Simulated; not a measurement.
# HfSnSe4: what a guessed cell relaxes into

Aim: relax a trial structure of HfSnSe4 and see where it ends.

Method: DFT PBE, scalar-relativistic, plane waves, PAW.

### Step 1. The structure to begin with

The structure is monoclinic, space group P2/m (No. 10). Conventional cell: a = 6.454 Å, b = 3.792 Å, c = 6.568 Å, α = 90.00°, β = 90.00°, γ = 90.00°. Hf (site symmetry 2/m) is surrounded by 6 Se at 2.69 Å. Around Sn (site symmetry 2/m) lie 6 Se at 2.69 Å. Se (site symmetry m) is surrounded by 1 Sn at 2.69 Å and 2 Hf at 2.69 Å. Around Se (site symmetry m) lie 1 Hf at 2.69 Å and 2 Sn at 2.69 Å.

As a file:

```cif
data_structure
_symmetry_space_group_name_H-M 'P2/m'
_symmetry_Int_Tables_number 10
_cell_length_a 6.4536
_cell_length_b 3.7921
_cell_length_c 6.5680
_cell_angle_alpha 90.000
_cell_angle_beta 90.000
_cell_angle_gamma 90.000
_cell_volume 160.74
loop_
_atom_site_label
_atom_site_type_symbol
_atom_site_symmetry_multiplicity
_atom_site_Wyckoff_symbol
_atom_site_fract_x
_atom_site_fract_y
_atom_site_fract_z
_atom_site_occupancy
Hf1 Hf 1 f 0.00000 0.50000 0.50000 1
Sn1 Sn 1 a 0.00000 0.00000 0.00000 1
Se1 Se 2 m 0.75845 0.00000 0.33333 1
Se2 Se 2 n 0.75845 0.50000 0.83333 1
```

The start is an ordering of an alloy on its end members' structure types: elements ordered on the sites of the HfSe2 type, Sn/Hf on Hf (P2/m, No. 10).

### Step 2. The guess as it stands, on a coarse mesh

File input.yaml:

```yaml
crystal:
  lattice:
    - [6.45362267, 0.0, 0.0]
    - [0.0, 3.79205645, 0.0]
    - [0.0, 0.0, 6.56803444]
  atoms:
    - { symbol: Hf, position: [0.0, 0.5, 0.5] }
    - { symbol: Sn, position: [0.0, 0.0, 0.0] }
    - { symbol: Se, position: [0.7584548, 0.0, 0.33333333] }
    - { symbol: Se, position: [0.7584548, 0.5, 0.83333333] }
    - { symbol: Se, position: [0.2415452, 0.5, 0.16666667] }
    - { symbol: Se, position: [0.2415452, 0.0, 0.66666667] }
basis:
  ecutwfc: 420
kpoints:
  mp_grid: { grid: [4, 4, 4] }
hamiltonian:
  xc: pbe
scf:
  occupations: { method: gaussian, width: 0.1 }
  lower_state_search: "off"
output:
  forces: true
  stress: true
  eigenvalues: true
```

The run is started by

```bash
dft run input.yaml --threads 1 --pin off --max-ram 2560MiB --backend cpu --events-out ev --progress --plain --runs-dir out
```

What it wrote, shortened:

```text
Warning: RAYON_NUM_THREADS=1 ignored (pool sized by the plan → 1); use --threads N
[...]
Pseudopotentials: kind: paw
Pseudopotential: Hf, paw, valence charge 26, recommended cutoff 420 eV (normal), Hf.paw
Pseudopotential: Sn, paw, valence charge 14, recommended cutoff 420 eV (normal), Sn.paw
Pseudopotential: Se, paw, valence charge 16, recommended cutoff 420 eV (normal), Se.paw
Functional definition: PBE
[...]
Crystal: 6 atoms, lattice volume = 160.736 Å³
Basis set: ecut = 420 eV, 3153 PW (Γ), exchange–correlation on 90×54×90 points (8 copies of the dense FFT grid, shifted against one another)
Bands: 63, of which v1, the nominal top of the filled ones, is band 52 counted from 1 (51 counted from 0)
[...]
SCF converged after 7 iterations
Free energy (F): -43626.448108 eV
[...]
E sigma→0 (E₀):  -43626.442583 eV
Entropy (-TS):   -0.011050 eV (-1.842 meV/atom)
Fermi energy:    8.479125 eV
[...]
--- Forces (eV/Å), atoms counted from 1 ---
  atom   1  Hf     0.00000000     0.00000000     0.00000000
  atom   2  Sn     0.00000000     0.00000000     0.00000000
  atom   3  Se    -0.35278552     0.00000000     0.41697279
  atom   4  Se    -0.43873589     0.00000000    -0.28605708
  atom   5  Se     0.43873589     0.00000000     0.28605708
  atom   6  Se     0.35278552     0.00000000    -0.41697279
[...]
--- Stress (GPa, compression-positive) ---
        3.173400       0.000000      -0.515597
        0.000000       2.327053       0.000000
       -0.515598       0.000000       3.988516
  P = ⅓ Tr σ = 3.1630 GPa (31.630 kbar)
--- Band table (eV; the first three rows and the last of 30) ---
[...]
```

Wall time 6.3 s (1 thread of AMD EPYC 9R45 (Zen 5), shared host); peak memory 0.6 GiB.

From the probe: pressure 3.2 GPa, largest force 0.55 eV/Å, gap on this mesh none (metal). A cheap, loose relaxation comes first.

(Part 1 of 3 ends here.)
